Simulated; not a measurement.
# Na3Cl2: candidate structures, part 2 of 2

Which of 2 starting structures gives the lowest energy for Na3Cl2? Each is relaxed alike.

DFT PBE, scalar-relativistic, plane waves, PAW. Earlier steps stand in the parts before.

## 7. Probe: one point at the start (candidate B)

input.yaml reads:

```yaml
crystal:
  lattice:
    - [8.091169, 0.0, 0.0]
    - [0.0, 8.091169, 0.0]
    - [0.0, 0.0, 3.705368]
  atoms:
    - { symbol: Na, position: [0.885098, 0.326112, 0.5] }
    - { symbol: Na, position: [0.114902, 0.673888, 0.5] }
    - { symbol: Na, position: [0.673888, 0.885098, 0.5] }
    - { symbol: Na, position: [0.326112, 0.114902, 0.5] }
    - { symbol: Na, position: [0.5, 0.5, 0.5] }
    - { symbol: Na, position: [0.0, 0.0, 0.0] }
    - { symbol: Cl, position: [0.79749, 0.595425, 0.0] }
    - { symbol: Cl, position: [0.20251, 0.404575, 0.0] }
    - { symbol: Cl, position: [0.404575, 0.79749, 0.0] }
    - { symbol: Cl, position: [0.595425, 0.20251, 0.0] }
basis:
  ecutwfc: 420
kpoints:
  mp_grid: { grid: [2, 2, 6] }
hamiltonian:
  xc: pbe
scf:
  occupations: { method: gaussian, width: 0.1 }
  lower_state_search: "off"
output:
  forces: true
  stress: true
  eigenvalues: true
```

Started as:

```console
> dft run input.yaml --threads 1 --pin off --max-ram 2560MiB --backend cpu --events-out ev --progress --plain --runs-dir out
```

Output (excerpt; [...] marks lines left out):

```text
Warning: RAYON_NUM_THREADS=1 ignored (pool sized by the plan → 1); use --threads N
[...]
Pseudopotentials: kind: paw
Pseudopotential: Na, paw, valence charge 9, recommended cutoff 420 eV (normal), Na.paw
Pseudopotential: Cl, paw, valence charge 7, recommended cutoff 420 eV (normal), Cl.paw
Functional definition: PBE
[...]
Crystal: 10 atoms, lattice volume = 242.579 Å³
Basis set: ecut = 420 eV, 4733 PW (Γ), exchange–correlation on 120×120×50 points (8 copies of the dense FFT grid, shifted against one another)
Bands: 51, of which v1, the nominal top of the filled ones, is band 41 counted from 1 (40 counted from 0)
Symmetry: 8 space group operations
Space group: P4/m (ITA 83), of the structure as read, at distance tolerance 6.2e-5 Å
k-points: 12 of 24
[...]
SCF iter   1: F=—  HF=-13248.863799 eV  |F-HF|=—  |Δ(HF+E_count)|=         —  Δρ=1.43e-3  dr2=2.08e-2  ethr=1.77e-3  ⟨swp⟩=9.5  Hψ=2550  notcnv=0  defer=2
[...]
SCF converged after 6 iterations
Free energy (F): -13248.859622 eV
[...]
E sigma→0 (E₀):  -13248.855986 eV
Entropy (-TS):   -0.007273 eV (-0.727 meV/atom)
Fermi energy:    5.160851 eV
[...]
--- Forces (eV/Å), atoms counted from 1 ---
  atom   1  Na    -0.05157789     0.06708948     0.00000000
  atom   2  Na     0.05157789    -0.06708948     0.00000000
  atom   3  Na    -0.06708948    -0.05157789     0.00000000
  atom   4  Na     0.06708948     0.05157789     0.00000000
  atom   5  Na     0.00000000    -0.00000000     0.00000000
  atom   6  Na     0.00000000     0.00000000     0.00000000
  atom   7  Cl    -0.00056072     0.02144297     0.00000000
  atom   8  Cl     0.00056072    -0.02144297     0.00000000
[...]
--- Stress (GPa, compression-positive) ---
        0.253334       0.000000       0.000000
       -0.000000       0.253334       0.000000
        0.000000       0.000000      -0.203013
  P = ⅓ Tr σ = 0.1012 GPa (1.012 kbar)
--- Band table (eV; the first three rows and the last of 12) ---
[...]
```

It took 8.7 s on 1 thread of Arm Neoverse V1, shared host; peak memory 0.45 GiB.

From the probe: pressure 0.1 GPa, largest force 0.08 eV/Å, gap on this mesh none (metal). The gap decides the next run's mesh: 6×6×10 points.

## 8. Relaxing cell and atoms (candidate B)

Edit input.yaml of step 7 so:

```diff
@@ -19,3 +19,3 @@
 kpoints:
-  mp_grid: { grid: [2, 2, 6] }
+  mp_grid: { grid: [6, 6, 10] }
 hamiltonian:
@@ -24,3 +24,2 @@
   occupations: { method: gaussian, width: 0.1 }
-  lower_state_search: "off"
 output:
@@ -29 +28,6 @@
   eigenvalues: true
+relax:
+  adjacent_minimum: "off"
+  f_tol: 0.01
+  max_steps: 80
+  cell: { stress_tol: 0.05 }
```

Started as:

```console
> dft run input.yaml --threads 1 --pin off --max-ram 2560MiB --backend cpu --events-out ev --progress --plain --runs-dir out
```

Output:

```text
Warning: RAYON_NUM_THREADS=1 ignored (pool sized by the plan → 1); use --threads N
[... 9 set-up lines as earlier in the session ...]
Crystal: 10 atoms, lattice volume = 242.579 Å³
Basis set: ecut = 420 eV, 4733 PW (Γ), exchange–correlation on 120×120×50 points (8 copies of the dense FFT grid, shifted against one another)
Bands: 51, of which v1, the nominal top of the filled ones, is band 41 counted from 1 (40 counted from 0)
[... 2 set-up lines as earlier in the session ...]
k-points: 66 of 360
[... 8 set-up lines as earlier in the session ...]
SCF iter   1: F=—  HF=-13248.846058 eV  |F-HF|=—  |Δ(HF+E_count)|=         —  Δρ=1.42e-3  dr2=1.36e-2  ethr=1.77e-3  ⟨swp⟩=10.2  Hψ=14083  notcnv=0  defer=8
preconditioner: auto → Kerker (q_TF=auto, 2.277 Å⁻¹)  [metal: Δε(μ)=0.013 eV  Ē_g=7.896 eV  σ=0.100 eV  W_gap=0.07  n_scr=42 (ndim 8)  ℏωp=12.2 eV  f_vac=0.004  D(μ)=1.75/eV (n_scr^D=8)]
SCF iter   2: F=—  HF=-13248.846079 eV  |F-HF|=—  |Δ(HF+E_count)|=   2.10e-5  Δρ=9.41e-4  dr2=7.46e-3  ethr=1.66e-5  ⟨swp⟩=1.5  Hψ=3972  notcnv=0  defer=10
SCF iter   3: F=—  HF=-13248.845390 eV  |F-HF|=—  |Δ(HF+E_count)|=   6.90e-4  Δρ=3.08e-4  dr2=9.53e-4  ethr=9.10e-6  ⟨swp⟩=2.0  Hψ=3940  notcnv=0  defer=10
SCF iter   4: F=—  HF=-13248.845266 eV  |F-HF|=—  |Δ(HF+E_count)|=   1.23e-4  Δρ=1.39e-4  dr2=1.91e-4  ethr=1.16e-6  ⟨swp⟩=2.5  Hψ=3789  notcnv=0  defer=10
SCF iter   5: F=—  HF=-13248.845246 eV  |F-HF|=—  |Δ(HF+E_count)|=   1.99e-5  Δρ=7.51e-5  dr2=5.28e-5  ethr=2.33e-7  ⟨swp⟩=2.9  Hψ=5436  notcnv=0  defer=10
SCF iter   6: F=—  HF=-13248.844987 eV  |F-HF|=—  |Δ(HF+E_count)|=   2.59e-4  Δρ=3.16e-5  dr2=7.37e-6  ethr=6.44e-8  ⟨swp⟩=2.1  Hψ=4246  notcnv=0  defer=10
SCF iter   7: F=—  HF=-13248.844987 eV  |F-HF|=—  |Δ(HF+E_count)|=   3.85e-7  Δρ=1.17e-5  dr2=1.12e-6  ethr=8.99e-9  ⟨swp⟩=2.3  Hψ=5518  notcnv=0  defer=10
SCF iter   8: F=-13248.844987 eV  HF=-13248.844987 eV  |F-HF|=1.06e-8  |Δ(HF+E_count)|=   9.73e-8  Δρ=4.06e-6  dr2=8.20e-8  ethr=1.22e-10  ⟨swp⟩=9.2  Hψ=15988  notcnv=0
SCF 1 converged in 8 iterations: F = -13248.844987 eV  dr2 = 8.20e-8
relax step   1: F+E_penalty+E_count = -13248.84498687 eV  Δ(F+E_penalty+E_count) = +0.000e0 eV  max|allowed force component| = 4.360e-2 eV/Å  Δτ_max = 0.0000 Å  P = +0.064 GPa  Ω = 242.579 Å³  (8 SCF iters, dr2 threshold 1.00e-7 eV, accepted)
Crystal: 10 atoms, lattice volume = 243.340 Å³
Basis set: ecut = 420 eV, 4749 PW (Γ), exchange–correlation on 120×120×50 points (8 copies of the dense FFT grid, shifted against one another)
[... 2 set-up lines as earlier in the session ...]
iter 1 solved again at ethr=1.77e-5 eV; its pass at ethr=3.10e-3 eV (dr2=1.46e-2 eV) is discarded
SCF iter   1: F=—  HF=-13248.856409 eV  |F-HF|=—  |Δ(HF+E_count)|=         —  Δρ=2.09e-3  dr2=1.49e-2  ethr=1.77e-5  ⟨swp⟩=3.0  Hψ=15249  notcnv=0
preconditioner: auto → Kerker (q_TF=auto, 2.276 Å⁻¹)  [metal: Δε(μ)=0.016 eV  Ē_g=7.889 eV  σ=0.100 eV  W_gap=0.09  n_scr=42 (ndim 8)  ℏωp=12.1 eV  f_vac=0.005  D(μ)=1.76/eV (n_scr^D=8)]
SCF iter   2: F=—  HF=-13248.853904 eV  |F-HF|=—  |Δ(HF+E_count)|=   2.50e-3  Δρ=1.19e-3  dr2=7.58e-3  ethr=1.77e-5  ⟨swp⟩=1.0  Hψ=3366  notcnv=0
SCF iter   3: F=—  HF=-13248.851652 eV  |F-HF|=—  |Δ(HF+E_count)|=   2.25e-3  Δρ=2.55e-4  dr2=1.25e-3  ethr=9.25e-6  ⟨swp⟩=2.5  Hψ=5486  notcnv=0
SCF iter   4: F=—  HF=-13248.851328 eV  |F-HF|=—  |Δ(HF+E_count)|=   3.24e-4  Δρ=1.46e-4  dr2=1.82e-4  ethr=1.52e-6  ⟨swp⟩=2.0  Hψ=3439  notcnv=0
SCF iter   5: F=—  HF=-13248.851298 eV  |F-HF|=—  |Δ(HF+E_count)|=   2.94e-5  Δρ=7.37e-5  dr2=3.45e-5  ethr=2.22e-7  ⟨swp⟩=2.0  Hψ=5749  notcnv=0
SCF iter   6: F=—  HF=-13248.851016 eV  |F-HF|=—  |Δ(HF+E_count)|=   2.83e-4  Δρ=4.14e-5  dr2=7.89e-6  ethr=4.21e-8  ⟨swp⟩=2.0  Hψ=5749  notcnv=0
SCF iter   7: F=—  HF=-13248.851014 eV  |F-HF|=—  |Δ(HF+E_count)|=   1.98e-6  Δρ=1.25e-5  dr2=1.03e-6  ethr=9.63e-9  ⟨swp⟩=2.0  Hψ=5717  notcnv=0
SCF iter   8: F=—  HF=-13248.851014 eV  |F-HF|=—  |Δ(HF+E_count)|=   2.83e-8  Δρ=4.17e-6  dr2=1.32e-7  ethr=1.25e-9  ⟨swp⟩=2.0  Hψ=4231  notcnv=0
SCF iter   9: F=-13248.851014 eV  HF=-13248.851014 eV  |F-HF|=1.02e-8  |Δ(HF+E_count)|=   4.67e-9  Δρ=1.72e-6  dr2=2.47e-8  ethr=1.45e-10  ⟨swp⟩=6.1  Hψ=11920  notcnv=0
SCF 2 converged in 9 iterations: F = -13248.851014 eV  dr2 = 2.47e-8
relax step   2: F+E_penalty+E_count = -13248.85101386 eV  Δ(F+E_penalty+E_count) = -6.027e-3 eV  max|allowed force component| = 3.796e-2 eV/Å  Δτ_max = 0.0232 Å  P = +0.052 GPa  Ω = 243.340 Å³  energy of the carried Pulay correction = -1.532e-5 eV  (9 SCF iters, dr2 threshold 1.19e-7 eV, accepted)
Crystal: 10 atoms, lattice volume = 245.352 Å³
Basis set: ecut = 420 eV, 4773 PW (Γ), exchange–correlation on 120×120×50 points (8 copies of the dense FFT grid, shifted against one another)
iter 1 solved again at ethr=6.29e-5 eV; its pass at ethr=3.10e-3 eV (dr2=5.16e-2 eV) is discarded
SCF iter   1: F=—  HF=-13248.880505 eV  |F-HF|=—  |Δ(HF+E_count)|=         —  Δρ=4.62e-3  dr2=5.06e-2  ethr=6.29e-5  ⟨swp⟩=1.1  Hψ=14854  notcnv=0
preconditioner: auto → Kerker (q_TF=auto, 2.273 Å⁻¹)  [metal: Δε(μ)=0.029 eV  Ē_g=7.887 eV  σ=0.100 eV  W_gap=0.16  n_scr=42 (ndim 8)  ℏωp=12.1 eV  f_vac=0.005  D(μ)=1.53/eV (n_scr^D=4)]
SCF iter   2: F=—  HF=-13248.870025 eV  |F-HF|=—  |Δ(HF+E_count)|=   1.05e-2  Δρ=2.66e-3  dr2=2.57e-2  ethr=6.17e-5  ⟨swp⟩=1.0  Hψ=3366  notcnv=0
SCF iter   3: F=—  HF=-13248.861302 eV  |F-HF|=—  |Δ(HF+E_count)|=   8.72e-3  Δρ=5.38e-4  dr2=4.07e-3  ethr=3.13e-5  ⟨swp⟩=2.1  Hψ=5203  notcnv=0
SCF iter   4: F=—  HF=-13248.860354 eV  |F-HF|=—  |Δ(HF+E_count)|=   9.48e-4  Δρ=2.54e-4  dr2=6.18e-4  ethr=4.96e-6  ⟨swp⟩=2.0  Hψ=3440  notcnv=0
SCF iter   5: F=—  HF=-13248.860248 eV  |F-HF|=—  |Δ(HF+E_count)|=   1.06e-4  Δρ=1.46e-4  dr2=1.57e-4  ethr=7.54e-7  ⟨swp⟩=2.0  Hψ=5729  notcnv=0
SCF iter   6: F=—  HF=-13248.860233 eV  |F-HF|=—  |Δ(HF+E_count)|=   1.51e-5  Δρ=6.38e-5  dr2=2.97e-5  ethr=1.91e-7  ⟨swp⟩=2.0  Hψ=4695  notcnv=0
SCF iter   7: F=—  HF=-13248.859987 eV  |F-HF|=—  |Δ(HF+E_count)|=   2.46e-4  Δρ=2.27e-5  dr2=3.35e-6  ethr=3.63e-8  ⟨swp⟩=2.0  Hψ=5657  notcnv=0
SCF iter   8: F=—  HF=-13248.859987 eV  |F-HF|=—  |Δ(HF+E_count)|=   5.61e-7  Δρ=7.70e-6  dr2=3.53e-7  ethr=4.08e-9  ⟨swp⟩=2.0  Hψ=4237  notcnv=0
SCF iter   9: F=-13248.859987 eV  HF=-13248.859987 eV  |F-HF|=2.30e-8  |Δ(HF+E_count)|=   3.74e-8  Δρ=4.06e-6  dr2=6.79e-8  ethr=1.10e-10  ⟨swp⟩=7.0  Hψ=12739  notcnv=0
SCF 3 converged in 9 iterations: F = -13248.859987 eV  dr2 = 6.79e-8
relax step   3: F+E_penalty+E_count = -13248.85998728 eV  Δ(F+E_penalty+E_count) = -8.973e-3 eV  max|allowed force component| = 2.415e-2 eV/Å  Δτ_max = 0.0546 Å  P = +0.069 GPa  Ω = 245.352 Å³  energy of the carried Pulay correction = -5.559e-5 eV  (9 SCF iters, dr2 threshold 9.01e-8 eV, accepted)
[... 15 lines left out ...]
relax step   4: F+E_penalty+E_count = -13248.86338604 eV  Δ(F+E_penalty+E_count) = -3.399e-3 eV  max|allowed force component| = 2.868e-2 eV/Å  Δτ_max = 0.0644 Å  P = -0.094 GPa  Ω = 249.132 Å³  energy of the carried Pulay correction = -1.304e-4 eV  (10 SCF iters, dr2 threshold 3.65e-8 eV, accepted)
[... 13 lines left out ...]
relax step   5: F+E_penalty+E_count = -13248.86512719 eV  Δ(F+E_penalty+E_count) = -1.741e-3 eV  max|allowed force component| = 7.136e-3 eV/Å  Δτ_max = 0.0242 Å  P = +0.014 GPa  Ω = 248.995 Å³  energy of the carried Pulay correction = -1.277e-4 eV  (8 SCF iters, dr2 threshold 9.02e-8 eV, accepted)
[... 1 set-up line as earlier in the session ...]
iter 1 solved again at ethr=2.08e-7 eV; its pass at ethr=3.10e-3 eV (dr2=1.70e-4 eV) is discarded
SCF iter   1: F=—  HF=-13248.858901 eV  |F-HF|=—  |Δ(HF+E_count)|=         —  Δρ=3.04e-4  dr2=6.57e-6  ethr=2.08e-7  ⟨swp⟩=3.0  Hψ=21589  notcnv=0
preconditioner: auto → Kerker (q_TF=auto, 2.267 Å⁻¹)  [metal: Δε(μ)=0.022 eV  Ē_g=7.800 eV  σ=0.100 eV  W_gap=0.13  n_scr=42 (ndim 8)  ℏωp=12.0 eV  f_vac=0.006  D(μ)=1.71/eV (n_scr^D=8)]
SCF iter   2: F=—  HF=-13248.863561 eV  |F-HF|=—  |Δ(HF+E_count)|=   4.66e-3  Δρ=1.54e-4  dr2=1.32e-6  ethr=8.02e-9  ⟨swp⟩=2.0  Hψ=5693  notcnv=0
SCF iter   3: F=—  HF=-13248.865208 eV  |F-HF|=—  |Δ(HF+E_count)|=   1.65e-3  Δρ=1.69e-5  dr2=7.23e-8  ethr=1.61e-9  ⟨swp⟩=2.0  Hψ=6089  notcnv=0
SCF iter   4: F=—  HF=-13248.865227 eV  |F-HF|=—  |Δ(HF+E_count)|=   1.91e-5  Δρ=2.56e-6  dr2=3.26e-8  ethr=8.82e-11  ⟨swp⟩=2.0  Hψ=5693  notcnv=0
SCF iter   5: F=—  HF=-13248.865227 eV  |F-HF|=—  |Δ(HF+E_count)|=   2.44e-7  Δρ=9.59e-7  dr2=1.08e-8  ethr=3.98e-11  ⟨swp⟩=2.0  Hψ=4220  notcnv=0
SCF iter   6: F=—  HF=-13248.865227 eV  |F-HF|=—  |Δ(HF+E_count)|=   1.27e-9  Δρ=3.90e-7  dr2=1.82e-9  ethr=1.31e-11  ⟨swp⟩=2.0  Hψ=4213  notcnv=0
SCF iter   7: F=—  HF=-13248.865227 eV  |F-HF|=—  |Δ(HF+E_count)|=  2.98e-10  Δρ=2.62e-7  dr2=4.58e-10  ethr=2.22e-12  ⟨swp⟩=2.0  Hψ=5748  notcnv=0
SCF iter   8: F=-13248.865227 eV  HF=-13248.865227 eV  |F-HF|=7.28e-12  |Δ(HF+E_count)|=  1.82e-12  Δρ=1.15e-7  dr2=7.18e-11  ethr=1.00e-12  ⟨swp⟩=3.9  Hψ=12624  notcnv=0
SCF 6 converged in 8 iterations: F = -13248.865227 eV  dr2 = 7.18e-11
relax step   6: F+E_penalty+E_count = -13248.86522697 eV  Δ(F+E_penalty+E_count) = -9.979e-5 eV  max|allowed force component| = 7.116e-3 eV/Å  Δτ_max = 0.0000 Å  P = +0.013 GPa  Ω = 248.995 Å³  stress off target by 2.99e-2 GPa  SCF on the basis re-selected at this cell (its energy is not comparable with the rows above)  (8 SCF iters)
basis re-selected at this cell: Δ(F+E_penalty+E_count) = -9.979e-5 eV, ΔP = -0.000 GPa vs the last step (what re-selecting the basis moved, of the pressure what is left beyond the Pulay correction that the steps carried, after the strain that the cell walked since its last selection, with what the two solves' SCF thresholds leave and, on support functions, any second-order correction that the steps lacked; it is no measure of the basis error at this ecutwfc). This SCF's stress stands 2.99e-2 GPa from its target on what of the cell is left free (relax.cell.stress_tol is 5.00e-2 GPa) and its largest allowed force component is 7.12e-3 eV/Å (relax.f_tol is 1.00e-2 eV/Å): within both
SCF converged after 8 iterations
Free energy (F): -13248.865227 eV
Harris-Foulkes:  -13248.865227 eV  (|F-HF|=7.28e-12)
Internal energy: -13248.856711 eV  (E = F + TS)
E sigma→0 (E₀):  -13248.860969 eV
Entropy (-TS):   -0.008516 eV (-0.852 meV/atom)
Fermi energy:    4.986138 eV
--- Per-component energies (eV) ---
  E_band       = -1432.015670
  E_kinetic    = 1369.852600
  E_local      = -8969.058303  (includes V_loc(G=0)·N_el)
  E_nonlocal   = 804.217956
  E_hartree    = 3190.294315
  E_xc         = -664.107364
  E_vxc        = -790.848083  (∫ρ·V_xc dr)
  E_paw        = -4216.060105  (= ΣΔE_a)
  E_vpaw       = -226.768308  (= ΣTr[D̂ρ^β])
  E_aug_tail   = 0.000180  (compensation charges beyond the density's cutoff)
  E_ewald      = -4763.995990
  E_smearing   = -0.008516  (= −TS)
  E_closure    = -0.000000  (closes the sum)
  Σ components = -13248.865227   (vs F -13248.865227, Δ=0.00e0)
--- Forces (eV/Å), atoms counted from 1 ---
  atom   1  Na    -0.00209157     0.00043332     0.00000000
  atom   2  Na     0.00209157    -0.00043332     0.00000000
  atom   3  Na    -0.00043332    -0.00209157     0.00000000
  atom   4  Na     0.00043332     0.00209157     0.00000000
  atom   5  Na     0.00000000     0.00000000     0.00000000
  atom   6  Na     0.00000000    -0.00000000     0.00000000
  atom   7  Cl     0.00711616     0.00541674     0.00000000
  atom   8  Cl    -0.00711616    -0.00541674     0.00000000
  atom   9  Cl    -0.00541674     0.00711616     0.00000000
  atom  10  Cl     0.00541674    -0.00711616     0.00000000
  max |Σ_I F_I| component: 8.67e-19 eV/Å
--- Stress (GPa, compression-positive) ---
        0.029909       0.000000       0.000000
       -0.000000       0.029909       0.000000
        0.000000       0.000000      -0.019440
  P = ⅓ Tr σ = 0.0135 GPa (0.135 kbar)
--- Band table (eV; the first three rows and the last of 66) ---
  k-point 0: bands = ["-49.3788", "-49.0393", "-49.0391", "-49.0386", "-49.0386", "-48.1664", "-21.3017", "-21.3017", "-21.2650", "-20.9688", "-20.9653", "-20.9614", "-20.9614", "-20.9497", "-20.9486", "-20.9478", "-20.9470", "-20.9468", "-20.9468", "-20.9397", "-20.9397", "-20.1232", "-20.1232", "-20.0283", "-12.0876", "-11.8429", "-11.8429", "-11.7987", "-1.3064", "-1.2848", "-0.8278", "-0.8278", "-0.0129", "0.0423", "0.3003", "0.3003", "0.4354", "0.6375", "0.6375", "0.6783", "2.8273", "5.5997", "5.5997", "6.0412", "7.1734", "8.3647", "8.3647", "8.4105", "8.8058", "9.5107", "9.6119"]
  k-point 1: bands = ["-49.3787", "-49.0392", "-49.0390", "-49.0385", "-49.0385", "-48.1663", "-21.3014", "-21.3014", "-21.2671", "-20.9684", "-20.9650", "-20.9612", "-20.9612", "-20.9511", "-20.9501", "-20.9492", "-20.9489", "-20.9489", "-20.9466", "-20.9394", "-20.9394", "-20.1230", "-20.1230", "-20.0305", "-12.0663", "-11.8257", "-11.8257", "-11.7817", "-1.2634", "-1.2445", "-0.7932", "-0.7932", "0.0116", "0.0647", "0.1802", "0.3179", "0.3179", "0.4544", "0.4544", "0.4987", "2.9837", "5.6945", "5.6945", "6.2365", "7.2663", "8.4186", "8.5519", "8.5519", "8.9577", "9.5399", "9.7085"]
  k-point 2: bands = ["-49.3785", "-49.0390", "-49.0389", "-49.0383", "-49.0383", "-48.1661", "-21.3006", "-21.3006", "-21.2725", "-20.9676", "-20.9644", "-20.9604", "-20.9604", "-20.9570", "-20.9558", "-20.9546", "-20.9546", "-20.9485", "-20.9457", "-20.9386", "-20.9386", "-20.1225", "-20.1225", "-20.0362", "-12.0098", "-11.7800", "-11.7800", "-11.7365", "-1.1466", "-1.1355", "-0.7013", "-0.7013", "-0.3771", "0.0085", "0.0085", "0.0205", "0.0774", "0.1781", "0.3805", "0.3805", "3.3676", "5.9488", "5.9488", "6.6688", "7.4217", "8.3231", "8.9117", "8.9117", "9.0068", "9.2237", "9.7054"]
  k-point 65: bands = ["-49.3781", "-49.0384", "-49.0384", "-49.0379", "-49.0378", "-48.1656", "-21.2985", "-21.2985", "-21.2866", "-20.9719", "-20.9719", "-20.9693", "-20.9691", "-20.9633", "-20.9633", "-20.9606", "-20.9583", "-20.9443", "-20.9443", "-20.9381", "-20.9355", "-20.1210", "-20.1210", "-20.0511", "-11.7777", "-11.7337", "-11.7337", "-11.5337", "-1.2558", "-1.1599", "-1.1599", "-0.7307", "-0.6634", "-0.6125", "-0.6125", "-0.4699", "0.1446", "0.1446", "0.5496", "0.6939", "4.9658", "6.3530", "7.1298", "7.1298", "7.2017", "7.7242", "7.7242", "7.9633", "8.0144", "8.0144", "8.6640"]
--- Relaxed structure (5 steps of the walk, 5 accepted, 1 SCFs on fresh bases) ---
  F+E_penalty+E_count = -13248.86522697 eV   max|allowed force component| = 7.116e-3 eV/Å   (the final SCF, on the basis selected at the relaxed cell)
  cell:  # Å, volume = 248.9951 Å³
    - [8.228808898637581, 1.1238785714924716e-33, 0.0]
    - [1.1238785714924716e-33, 8.228808898637581, 0.0]
    - [0.0, 0.0, 3.677196981504973]
  atoms:
    - { symbol: Na, position: [0.8665670557509586, 0.33009952366984047, 0.5] }
    - { symbol: Na, position: [0.1334329442490414, 0.6699004763301596, 0.5] }
    - { symbol: Na, position: [0.6699004763301596, 0.8665670557509585, 0.5] }
    - { symbol: Na, position: [0.33009952366984047, 0.1334329442490414, 0.5] }
    - { symbol: Na, position: [0.5, 0.5, 0.5] }
    - { symbol: Na, position: [8.575885516551723e-20, 5.3599284478448096e-20, 0.0] }
    - { symbol: Cl, position: [0.7918870626468472, 0.5910679418290856, 0.0] }
    - { symbol: Cl, position: [0.2081129373531528, 0.40893205817091427, 0.0] }
    - { symbol: Cl, position: [0.40893205817091427, 0.7918870626468472, 0.0] }
    - { symbol: Cl, position: [0.5910679418290856, 0.2081129373531528, 0.0] }
```

Run time: 5.9 min. Hardware: 1 thread of Arm Neoverse V1, shared host; peak memory 0.8 GiB.

Relaxation path:

```
step  E - E(step 1) (eV/cell)  largest force component (eV/Å)  pressure (GPa)  volume (Å³)
   1                   0.0000                          0.0436            0.06       242.58
   2                  -0.0060                          0.0380            0.05       243.34
   3                  -0.0150                          0.0242            0.07       245.35
   4                  -0.0184                          0.0287           -0.09       249.13
   5                  -0.0201                          0.0071            0.01       249.00
   6                  -0.0202                          0.0071            0.01       249.00
```

Step 1 is the start. Step 6 repeats the geometry before it on a plane-wave basis chosen anew for that cell, so its energy need not be comparable with the rows above.

|  | before | after | change |
| --- | --- | --- | --- |
| a (Å) | 8.091 | 8.229 | +1.7 % |
| b (Å) | 8.091 | 8.229 | +1.7 % |
| c (Å) | 3.705 | 3.677 | -0.8 % |
| volume (Å³/atom) | 24.26 | 24.90 | +2.6 % |
| shortest distance (Å) | 2.947 | 2.893 | -1.8 % |
| space group (0.01 Å) | P4/m | P4/m | same |

Forces and stress were held to the start's 8 operations: a distortion of lower symmetry was not tested.

## 9. What came out

What follows sums up all 2 parts.

Formation energies count from the elements, computed with the same settings in runs not shown here.

```
candidate                                                           start  space group at the end  atoms  volume (Å³/atom)  energy above the lowest (meV/atom)  gap on the mesh (eV)  formation energy (eV/atom)
        A  structure listed in a database for this formula (Cmmm, No. 65)                    Cmmm      5             25.34                                 0.0                  0.00                      -1.311
        B  structure listed in a database for this formula (P4/m, No. 83)                    P4/m     10             24.90                                52.1                  0.00                      -1.259
```

What this shows: The lowest is A, in Cmmm; B follows 52 meV/atom higher. The ranking holds among these candidates alone. With -1.31 eV/atom the lowest lies under the elements, which doesn't yet make it stable against other compounds of them. Spin polarisation is off in the runs that give these values; a magnetic solution could lie lower.
